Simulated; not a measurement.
# CAs (quartet): PBE, BLYP, r2SCAN, B97M-V, PBE0, B3LYP over vertical spin and charge gaps, def2-QZVPP

Aim: run CAs (quartet) with these functionals over vertical spin and charge gaps, and hold them against the top wave-function level at the same points.

Program: an electronic-structure code, Gaussian basis. Level of theory: def2-QZVPP, all electrons in the functionals. These are calculated values, not measurements.

The runs, in order: PBE, BLYP, r2SCAN, B97M-V, PBE0, B3LYP, at charge 0, quartet; charge 0, doublet; charge 0, sextet; charge 1, triplet; charge 1, quintet.

10 further runs of the same task are left out: 10 set aside as unsound or not needed.

## 1. The system

The geometry is a PBE0/def2-TZVP stationary point (not a proven minimum). No spin-orbit coupling is included. The filled d shell of As may be among the frozen orbitals whatever the setting's name suggests; the logs give the count.

2 atoms, charge 0, spin multiplicity 4.

Atoms are counted from 1 here; the program's logs count them from 0.

Bond lengths: C1–As2 1.840 Å.

Geometry (Å):

```csv
atom,x (Å),y (Å),z (Å)
C1,0.0000,0.0000,0.0000
As2,0.0000,0.0000,1.8399
```

No dispersion term is added; B97M-V holds VV10 nonlocal correlation. B3LYP takes the VWN-RPA correlation.

The geometry shown and the zero of energy belong to the point charge 0, quartet. The yardstick, RCCSD(T), and other wave-function levels (R restricted, U unrestricted, valence and pair active spaces) come from earlier runs.

## 2. PBE, charge 0, quartet

in.yaml reads:

```yaml
crystal:
  periodic: [false, false, false]
  atoms:
    - {symbol: C, position_ang: [0.000000, 0.000000, 0.000000]}
    - {symbol: As, position_ang: [0.000000, 0.000000, 1.839900]}
basis:
  gaussian: {orbitals: "def2-QZVPP.json"}
magnetization: {spin_polarized: true, initial_magnetization: 3}
hamiltonian: {xc: {name: PBE}}
output: {orbitals: {seedname: orbitals}}
```

On the command line:

```bash
dft run in.yaml --threads 1 --pin off --events-out ev --progress --plain --max-ram 2393MiB
```

The program printed (excerpt; [...] marks lines left out):

```text
Functional definition: PBE
  name "PBE"
  cite "Perdew, Burke & Ernzerhof, Phys. Rev. Lett. 77, 3865 (1996) doi:10.1103/PhysRevLett.77.3865"
  parent pbe
[...]
654 factors; their error is unknown
[...]
mean field -61862.71614303 eV, -2273.4128862013 hartree, gradient 1.0e-5 eV, S^2 3.773955; 13 other end points of the search recorded, 0 dependent functions left out
reference -61862.71617343 eV, -2273.4128873186 hartree; 21, 18 occupied and 125, 128 virtual orbitals, 654 factors
Total energy: -61862.71617343 eV, -2273.4128873186 hartree
```

It took 21 s on 1 thread of Arm Neoverse V1, shared host; peak memory 0.27 GiB.

From the report: ⟨S²⟩ of the determinant 3.774 (pure quartet: 3.75).

## 3. PBE, charge 0, doublet

in.yaml, as its differences from that of step 2:

```diff
@@ -7,3 +7,3 @@
   gaussian: {orbitals: "def2-QZVPP.json"}
-magnetization: {spin_polarized: true, initial_magnetization: 3}
+magnetization: {spin_polarized: true, initial_magnetization: 1}
 hamiltonian: {xc: {name: PBE}}
```

Same command.

The program printed (excerpt; [...] marks lines left out):

```text
Functional definition: PBE
  name "PBE"
  cite "Perdew, Burke & Ernzerhof, Phys. Rev. Lett. 77, 3865 (1996) doi:10.1103/PhysRevLett.77.3865"
  parent pbe
[...]
654 factors; their error is unknown
[...]
mean field -61864.79058892 eV, -2273.4891206816 hartree, gradient 3.0e-6 eV, S^2 0.805829; 6 other end points of the search recorded, 0 dependent functions left out
reference -61864.79061758 eV, -2273.4891217349 hartree; 20, 19 occupied and 126, 127 virtual orbitals, 654 factors
Total energy: -61864.79061758 eV, -2273.4891217349 hartree
```

It took 10 s on 1 thread of Arm Neoverse V1, shared host.

From the report: ⟨S²⟩ of the determinant 0.806 (pure doublet: 0.75).

From charge 0, quartet: -47.8 kcal/mol.

## 4. PBE, charge 0, sextet

in.yaml, as its differences from that of step 3:

```diff
@@ -7,3 +7,3 @@
   gaussian: {orbitals: "def2-QZVPP.json"}
-magnetization: {spin_polarized: true, initial_magnetization: 1}
+magnetization: {spin_polarized: true, initial_magnetization: 5}
 hamiltonian: {xc: {name: PBE}}
```

The command is unchanged.

The program printed (excerpt; [...] marks lines left out):

```text
Functional definition: PBE
  name "PBE"
  cite "Perdew, Burke & Ernzerhof, Phys. Rev. Lett. 77, 3865 (1996) doi:10.1103/PhysRevLett.77.3865"
  parent pbe
[...]
654 factors; their error is unknown
[...]
mean field -61860.87264063 eV, -2273.3451387377 hartree, gradient 6.2e-5 eV, S^2 8.753376; 0 other end points of the search recorded, 0 dependent functions left out
reference -61860.87267482 eV, -2273.3451399940 hartree; 22, 17 occupied and 124, 129 virtual orbitals, 654 factors
Total energy: -61860.87267482 eV, -2273.3451399940 hartree
```

Run time: 3.3 s. Hardware: 1 thread of Arm Neoverse V1, shared host.

From the report: ⟨S²⟩ of the determinant 8.753 (pure sextet: 8.75).

From charge 0, quartet: +42.5 kcal/mol.

## 5. PBE, charge 1, triplet

in.yaml, as its differences from that of step 4:

```diff
@@ -7,3 +7,4 @@
   gaussian: {orbitals: "def2-QZVPP.json"}
-magnetization: {spin_polarized: true, initial_magnetization: 5}
+total_charge: 1
+magnetization: {spin_polarized: true, initial_magnetization: 2}
 hamiltonian: {xc: {name: PBE}}
```

The command is unchanged.

The program printed (excerpt; [...] marks lines left out):

```text
Functional definition: PBE
  name "PBE"
  cite "Perdew, Burke & Ernzerhof, Phys. Rev. Lett. 77, 3865 (1996) doi:10.1103/PhysRevLett.77.3865"
  parent pbe
[...]
654 factors; their error is unknown
[...]
mean field -61854.84779061 eV, -2273.1237295833 hartree, gradient 1.0e-5 eV, S^2 2.032177; 8 other end points of the search recorded, 0 dependent functions left out
reference -61854.84782689 eV, -2273.1237309165 hartree; 20, 18 occupied and 126, 128 virtual orbitals, 654 factors
Total energy: -61854.84782689 eV, -2273.1237309165 hartree
```

It took 12 s on 1 thread of Arm Neoverse V1, shared host.

From the report: ⟨S²⟩ of the determinant 2.032 (pure triplet: 2.00).

From charge 0, quartet: +181.4 kcal/mol.

## 6. PBE, charge 1, quintet

in.yaml, as its differences from that of step 5:

```diff
@@ -8,3 +8,3 @@
 total_charge: 1
-magnetization: {spin_polarized: true, initial_magnetization: 2}
+magnetization: {spin_polarized: true, initial_magnetization: 4}
 hamiltonian: {xc: {name: PBE}}
```

The command is unchanged.

The program printed (excerpt; [...] marks lines left out):

```text
Functional definition: PBE
  name "PBE"
  cite "Perdew, Burke & Ernzerhof, Phys. Rev. Lett. 77, 3865 (1996) doi:10.1103/PhysRevLett.77.3865"
  parent pbe
[...]
654 factors; their error is unknown
[...]
mean field -61852.91564615 eV, -2273.0527245841 hartree, gradient 6.5e-6 eV, S^2 6.002186; 1 other end points of the search recorded, 0 dependent functions left out
reference -61852.91568756 eV, -2273.0527261057 hartree; 21, 17 occupied and 125, 129 virtual orbitals, 654 factors
Total energy: -61852.91568756 eV, -2273.0527261057 hartree
```

Wall time 5.5 s (1 thread of Arm Neoverse V1, shared host).

From the report: ⟨S²⟩ of the determinant 6.002 (pure quintet: 6.00).

From charge 0, quartet: +226.0 kcal/mol.

## 7. BLYP, charge 0, quartet

in.yaml reads:

```yaml
crystal:
  periodic: [false, false, false]
  atoms:
    - {symbol: C, position_ang: [0.000000, 0.000000, 0.000000]}
    - {symbol: As, position_ang: [0.000000, 0.000000, 1.839900]}
basis:
  gaussian: {orbitals: "def2-QZVPP.json"}
magnetization: {spin_polarized: true, initial_magnetization: 3}
hamiltonian: {xc: {name: BLYP}}
```

Launched as before.

The program printed (excerpt; [...] marks lines left out):

```text
Functional definition: BLYP
  name "BLYP"
  cite "Becke, Phys. Rev. A 38, 3098 (1988) doi:10.1103/PhysRevA.38.3098"
  cite "Lee, Yang & Parr, Phys. Rev. B 37, 785 (1988) doi:10.1103/PhysRevB.37.785"
[...]
654 factors; their error is unknown
[...]
mean field -61874.44362406 eV, -2273.8438631800 hartree, gradient 2.0e-5 eV, S^2 3.767115; 13 other end points of the search recorded, 0 dependent functions left out
reference -61874.44385793 eV, -2273.8438717744 hartree; 21, 18 occupied and 125, 128 virtual orbitals, 654 factors
Total energy: -61874.44385793 eV, -2273.8438717744 hartree
```

It took 22 s on 1 thread of Arm Neoverse V1, shared host; peak memory 0.27 GiB.

From the report: ⟨S²⟩ of the determinant 3.767 (pure quartet: 3.75).

## 8. BLYP, charge 0, doublet

in.yaml, as its differences from that of step 7:

```diff
@@ -7,3 +7,3 @@
   gaussian: {orbitals: "def2-QZVPP.json"}
-magnetization: {spin_polarized: true, initial_magnetization: 3}
+magnetization: {spin_polarized: true, initial_magnetization: 1}
 hamiltonian: {xc: {name: BLYP}}
```

Same command.

The program printed (excerpt; [...] marks lines left out):

```text
Functional definition: BLYP
  name "BLYP"
  cite "Becke, Phys. Rev. A 38, 3098 (1988) doi:10.1103/PhysRevA.38.3098"
  cite "Lee, Yang & Parr, Phys. Rev. B 37, 785 (1988) doi:10.1103/PhysRevB.37.785"
[...]
654 factors; their error is unknown
[...]
mean field -61876.62040972 eV, -2273.9238585776 hartree, gradient 7.1e-6 eV, S^2 0.785884; 6 other end points of the search recorded, 0 dependent functions left out
reference -61876.62063832 eV, -2273.9238669782 hartree; 20, 19 occupied and 126, 127 virtual orbitals, 654 factors
Total energy: -61876.62063832 eV, -2273.9238669782 hartree
```

It took 14 s on 1 thread of Arm Neoverse V1, shared host; peak memory 0.25 GiB.

From the report: ⟨S²⟩ of the determinant 0.786 (pure doublet: 0.75).

From charge 0, quartet: -50.2 kcal/mol.

## 9. BLYP, charge 0, sextet

in.yaml, as its differences from that of step 8:

```diff
@@ -7,3 +7,3 @@
   gaussian: {orbitals: "def2-QZVPP.json"}
-magnetization: {spin_polarized: true, initial_magnetization: 1}
+magnetization: {spin_polarized: true, initial_magnetization: 5}
 hamiltonian: {xc: {name: BLYP}}
```

Launched as before.

The program printed (excerpt; [...] marks lines left out):

```text
Functional definition: BLYP
  name "BLYP"
  cite "Becke, Phys. Rev. A 38, 3098 (1988) doi:10.1103/PhysRevA.38.3098"
  cite "Lee, Yang & Parr, Phys. Rev. B 37, 785 (1988) doi:10.1103/PhysRevB.37.785"
[...]
654 factors; their error is unknown
[...]
mean field -61872.36020173 eV, -2273.7672988217 hartree, gradient 7.8e-5 eV, S^2 8.753431; 0 other end points of the search recorded, 0 dependent functions left out
reference -61872.36044381 eV, -2273.7673077180 hartree; 22, 17 occupied and 124, 129 virtual orbitals, 654 factors
Total energy: -61872.36044381 eV, -2273.7673077180 hartree
```

Run time: 2.8 s. Hardware: 1 thread of Arm Neoverse V1, shared host.

From the report: ⟨S²⟩ of the determinant 8.753 (pure sextet: 8.75).

From charge 0, quartet: +48.0 kcal/mol.

## 10. BLYP, charge 1, triplet

in.yaml, as its differences from that of step 9:

```diff
@@ -7,3 +7,4 @@
   gaussian: {orbitals: "def2-QZVPP.json"}
-magnetization: {spin_polarized: true, initial_magnetization: 5}
+total_charge: 1
+magnetization: {spin_polarized: true, initial_magnetization: 2}
 hamiltonian: {xc: {name: BLYP}}
```

Same command.

The program printed (excerpt; [...] marks lines left out):

```text
Functional definition: BLYP
  name "BLYP"
  cite "Becke, Phys. Rev. A 38, 3098 (1988) doi:10.1103/PhysRevA.38.3098"
  cite "Lee, Yang & Parr, Phys. Rev. B 37, 785 (1988) doi:10.1103/PhysRevB.37.785"
[...]
654 factors; their error is unknown
[...]
mean field -61866.78581344 eV, -2273.5624438304 hartree, gradient 1.8e-6 eV, S^2 2.023052; 8 other end points of the search recorded, 0 dependent functions left out
reference -61866.78606913 eV, -2273.5624532268 hartree; 20, 18 occupied and 126, 128 virtual orbitals, 654 factors
Total energy: -61866.78606913 eV, -2273.5624532268 hartree
```

Wall time 12 s (1 thread of Arm Neoverse V1, shared host).

From the report: ⟨S²⟩ of the determinant 2.023 (pure triplet: 2.00).

From charge 0, quartet: +176.6 kcal/mol.

## 11. BLYP, charge 1, quintet

in.yaml, as its differences from that of step 10:

```diff
@@ -8,3 +8,3 @@
 total_charge: 1
-magnetization: {spin_polarized: true, initial_magnetization: 2}
+magnetization: {spin_polarized: true, initial_magnetization: 4}
 hamiltonian: {xc: {name: BLYP}}
```

The command is unchanged.

The program printed (excerpt; [...] marks lines left out):

```text
Functional definition: BLYP
  name "BLYP"
  cite "Becke, Phys. Rev. A 38, 3098 (1988) doi:10.1103/PhysRevA.38.3098"
  cite "Lee, Yang & Parr, Phys. Rev. B 37, 785 (1988) doi:10.1103/PhysRevB.37.785"
[...]
654 factors; their error is unknown
[...]
mean field -61864.68587029 eV, -2273.4852723430 hartree, gradient 1.0e-5 eV, S^2 6.002164; 1 other end points of the search recorded, 0 dependent functions left out
reference -61864.68613077 eV, -2273.4852819155 hartree; 21, 17 occupied and 125, 129 virtual orbitals, 654 factors
Total energy: -61864.68613077 eV, -2273.4852819155 hartree
```

It took 6 s on 1 thread of Arm Neoverse V1, shared host.

From the report: ⟨S²⟩ of the determinant 6.002 (pure quintet: 6.00).

From charge 0, quartet: +225.0 kcal/mol.

## 12. r2SCAN, charge 0, quartet

in.yaml reads:

```yaml
crystal:
  periodic: [false, false, false]
  atoms:
    - {symbol: C, position_ang: [0.000000, 0.000000, 0.000000]}
    - {symbol: As, position_ang: [0.000000, 0.000000, 1.839900]}
basis:
  gaussian: {orbitals: "def2-QZVPP.json"}
magnetization: {spin_polarized: true, initial_magnetization: 3}
hamiltonian: {xc: {name: r2SCAN}}
```

Same command.

The program printed (excerpt; [...] marks lines left out):

```text
Functional definition: r2SCAN
  name "r2SCAN"
  cite "Furness, Kaplan, Ning, Perdew & Sun, J. Phys. Chem. Lett. 11, 8208 (2020) doi:10.1021/acs.jpclett.0c02405"
  cite "Furness, Kaplan, Ning, Perdew & Sun, J. Phys. Chem. Lett. 11, 9248 (2020) doi:10.1021/acs.jpclett.0c03077"
  parent r2scan
[...]
654 factors; their error is unknown
[...]
mean field -61872.32953175 eV, -2273.7661717207 hartree, gradient 3.2e-5 eV, S^2 3.866786; 11 other end points of the search recorded, 0 dependent functions left out
reference -61872.32954441 eV, -2273.7661721858 hartree; 21, 18 occupied and 125, 128 virtual orbitals, 654 factors
Total energy: -61872.32954441 eV, -2273.7661721858 hartree
```

Wall time 45 s (1 thread of Arm Neoverse V1, shared host); peak memory 0.31 GiB.

From the report: ⟨S²⟩ of the determinant 3.867 (pure quartet: 3.75).

## 13. r2SCAN, charge 0, doublet

in.yaml, as its differences from that of step 12:

```diff
@@ -7,3 +7,3 @@
   gaussian: {orbitals: "def2-QZVPP.json"}
-magnetization: {spin_polarized: true, initial_magnetization: 3}
+magnetization: {spin_polarized: true, initial_magnetization: 1}
 hamiltonian: {xc: {name: r2SCAN}}
```

The command is unchanged.

The program printed (excerpt; [...] marks lines left out):

```text
Functional definition: r2SCAN
  name "r2SCAN"
  cite "Furness, Kaplan, Ning, Perdew & Sun, J. Phys. Chem. Lett. 11, 8208 (2020) doi:10.1021/acs.jpclett.0c02405"
  cite "Furness, Kaplan, Ning, Perdew & Sun, J. Phys. Chem. Lett. 11, 9248 (2020) doi:10.1021/acs.jpclett.0c03077"
  parent r2scan
[...]
654 factors; their error is unknown
[...]
mean field -61874.15833297 eV, -2273.8333789256 hartree, gradient 2.0e-5 eV, S^2 1.111292; 6 other end points of the search recorded, 0 dependent functions left out
reference -61874.15834535 eV, -2273.8333793808 hartree; 20, 19 occupied and 126, 127 virtual orbitals, 654 factors
Total energy: -61874.15834535 eV, -2273.8333793808 hartree
```

It took 36 s on 1 thread of Arm Neoverse V1, shared host; peak memory 0.28 GiB.

From the report: ⟨S²⟩ of the determinant 1.111 (pure doublet: 0.75).

From charge 0, quartet: -42.2 kcal/mol.

## 14. r2SCAN, charge 0, sextet

in.yaml, as its differences from that of step 13:

```diff
@@ -7,3 +7,3 @@
   gaussian: {orbitals: "def2-QZVPP.json"}
-magnetization: {spin_polarized: true, initial_magnetization: 1}
+magnetization: {spin_polarized: true, initial_magnetization: 5}
 hamiltonian: {xc: {name: r2SCAN}}
```

The command is unchanged.

The program printed (excerpt; [...] marks lines left out):

```text
Functional definition: r2SCAN
  name "r2SCAN"
  cite "Furness, Kaplan, Ning, Perdew & Sun, J. Phys. Chem. Lett. 11, 8208 (2020) doi:10.1021/acs.jpclett.0c02405"
  cite "Furness, Kaplan, Ning, Perdew & Sun, J. Phys. Chem. Lett. 11, 9248 (2020) doi:10.1021/acs.jpclett.0c03077"
  parent r2scan
[...]
654 factors; their error is unknown
[...]
mean field -61870.75703193 eV, -2273.7083834180 hartree, gradient 3.6e-5 eV, S^2 8.758242; 0 other end points of the search recorded, 0 dependent functions left out
reference -61870.75704496 eV, -2273.7083838970 hartree; 22, 17 occupied and 124, 129 virtual orbitals, 654 factors
Total energy: -61870.75704496 eV, -2273.7083838970 hartree
```

Run time: 7 s. Hardware: 1 thread of Arm Neoverse V1, shared host.

From the report: ⟨S²⟩ of the determinant 8.758 (pure sextet: 8.75).

From charge 0, quartet: +36.3 kcal/mol.

## 15. r2SCAN, charge 1, triplet

in.yaml, as its differences from that of step 14:

```diff
@@ -7,3 +7,4 @@
   gaussian: {orbitals: "def2-QZVPP.json"}
-magnetization: {spin_polarized: true, initial_magnetization: 5}
+total_charge: 1
+magnetization: {spin_polarized: true, initial_magnetization: 2}
 hamiltonian: {xc: {name: r2SCAN}}
```

Launched as before.

The program printed (excerpt; [...] marks lines left out):

```text
Functional definition: r2SCAN
  name "r2SCAN"
  cite "Furness, Kaplan, Ning, Perdew & Sun, J. Phys. Chem. Lett. 11, 8208 (2020) doi:10.1021/acs.jpclett.0c02405"
  cite "Furness, Kaplan, Ning, Perdew & Sun, J. Phys. Chem. Lett. 11, 9248 (2020) doi:10.1021/acs.jpclett.0c03077"
  parent r2scan
[...]
654 factors; their error is unknown
[...]
mean field -61864.22117684 eV, -2273.4681951736 hartree, gradient 3.2e-5 eV, S^2 2.179009; 8 other end points of the search recorded, 0 dependent functions left out
reference -61864.22119032 eV, -2273.4681956691 hartree; 20, 18 occupied and 126, 128 virtual orbitals, 654 factors
Total energy: -61864.22119032 eV, -2273.4681956691 hartree
```

Run time: 32 s. Hardware: 1 thread of Arm Neoverse V1, shared host; peak memory 0.28 GiB.

From the report: ⟨S²⟩ of the determinant 2.179 (pure triplet: 2.00).

From charge 0, quartet: +187.0 kcal/mol.

## 16. r2SCAN, charge 1, quintet

in.yaml, as its differences from that of step 15:

```diff
@@ -8,3 +8,3 @@
 total_charge: 1
-magnetization: {spin_polarized: true, initial_magnetization: 2}
+magnetization: {spin_polarized: true, initial_magnetization: 4}
 hamiltonian: {xc: {name: r2SCAN}}
```

Launched as before.

The program printed (excerpt; [...] marks lines left out):

```text
Functional definition: r2SCAN
  name "r2SCAN"
  cite "Furness, Kaplan, Ning, Perdew & Sun, J. Phys. Chem. Lett. 11, 8208 (2020) doi:10.1021/acs.jpclett.0c02405"
  cite "Furness, Kaplan, Ning, Perdew & Sun, J. Phys. Chem. Lett. 11, 9248 (2020) doi:10.1021/acs.jpclett.0c03077"
  parent r2scan
[...]
654 factors; their error is unknown
[...]
mean field -61862.56223435 eV, -2273.4072301615 hartree, gradient 6.5e-5 eV, S^2 6.004939; 1 other end points of the search recorded, 0 dependent functions left out
reference -61862.56224896 eV, -2273.4072306986 hartree; 21, 17 occupied and 125, 129 virtual orbitals, 654 factors
Total energy: -61862.56224896 eV, -2273.4072306986 hartree
```

Run time: 11 s. Hardware: 1 thread of Arm Neoverse V1, shared host.

From the report: ⟨S²⟩ of the determinant 6.005 (pure quintet: 6.00).

From charge 0, quartet: +225.2 kcal/mol.

## 17. B97M-V, charge 0, quartet

in.yaml reads:

```yaml
crystal:
  periodic: [false, false, false]
  atoms:
    - {symbol: C, position_ang: [0.000000, 0.000000, 0.000000]}
    - {symbol: As, position_ang: [0.000000, 0.000000, 1.839900]}
basis:
  gaussian: {orbitals: "def2-QZVPP.json"}
magnetization: {spin_polarized: true, initial_magnetization: 3}
hamiltonian: {xc: {name: B97M-V}}
```

The command is unchanged.

The program printed (excerpt; [...] marks lines left out):

```text
Functional definition: B97M-V
  name "B97M-V"
  cite "Mardirossian & Head-Gordon, J. Chem. Phys. 142, 074111 (2015) doi:10.1063/1.4907719"
  cite "Becke, J. Chem. Phys. 107, 8554 (1997) doi:10.1063/1.475007"
  cite "Vydrov & Van Voorhis, J. Chem. Phys. 133, 244103 (2010) doi:10.1063/1.3521275"
  # Of w^i u^j: cxij and so on, Table III.
[...]
  gx(w, u) = cx00 + cx01*u + cx02*u^2 + (cx10 + cx11*u)*w
[...]
  gos(w, u) = cos00 + cos01*u + cos03*u^3 + cos10*w + cos32*w^3*u^2
[...]
      + integral(e_c_pw_mod_opposite_spin*gos(b97_w_opposite, b97_u_opposite)) + vv10(b, c)
654 factors; their error is unknown
[...]
mean field -61861.73590010 eV, -2273.3768629382 hartree, gradient 1.1e-5 eV, S^2 3.849377; 11 other end points of the search recorded, 0 dependent functions left out
reference -61861.73594464 eV, -2273.3768645749 hartree; 21, 18 occupied and 125, 128 virtual orbitals, 654 factors
Total energy: -61861.73594464 eV, -2273.3768645749 hartree
```

It took 74 s on 1 thread of Arm Neoverse V1, shared host; peak memory 0.35 GiB.

From the report: ⟨S²⟩ of the determinant 3.849 (pure quartet: 3.75).

## 18. B97M-V, charge 0, doublet

in.yaml, as its differences from that of step 17:

```diff
@@ -7,3 +7,3 @@
   gaussian: {orbitals: "def2-QZVPP.json"}
-magnetization: {spin_polarized: true, initial_magnetization: 3}
+magnetization: {spin_polarized: true, initial_magnetization: 1}
 hamiltonian: {xc: {name: B97M-V}}
```

Same command.

The program printed (excerpt; [...] marks lines left out):

```text
Functional definition: B97M-V
  name "B97M-V"
  cite "Mardirossian & Head-Gordon, J. Chem. Phys. 142, 074111 (2015) doi:10.1063/1.4907719"
  cite "Becke, J. Chem. Phys. 107, 8554 (1997) doi:10.1063/1.475007"
  cite "Vydrov & Van Voorhis, J. Chem. Phys. 133, 244103 (2010) doi:10.1063/1.3521275"
  # Of w^i u^j: cxij and so on, Table III.
[...]
  gx(w, u) = cx00 + cx01*u + cx02*u^2 + (cx10 + cx11*u)*w
[...]
  gos(w, u) = cos00 + cos01*u + cos03*u^3 + cos10*w + cos32*w^3*u^2
[...]
      + integral(e_c_pw_mod_opposite_spin*gos(b97_w_opposite, b97_u_opposite)) + vv10(b, c)
654 factors; their error is unknown
[...]
mean field -61863.60165782 eV, -2273.4454282697 hartree, gradient 1.1e-5 eV, S^2 1.059350; 6 other end points of the search recorded, 0 dependent functions left out
reference -61863.60170100 eV, -2273.4454298563 hartree; 20, 19 occupied and 126, 127 virtual orbitals, 654 factors
Total energy: -61863.60170100 eV, -2273.4454298563 hartree
```

Run time: 53 s. Hardware: 1 thread of Arm Neoverse V1, shared host; peak memory 0.32 GiB.

From the report: ⟨S²⟩ of the determinant 1.059 (pure doublet: 0.75).

From charge 0, quartet: -43.0 kcal/mol.

(Continued in part 2 of 2.)
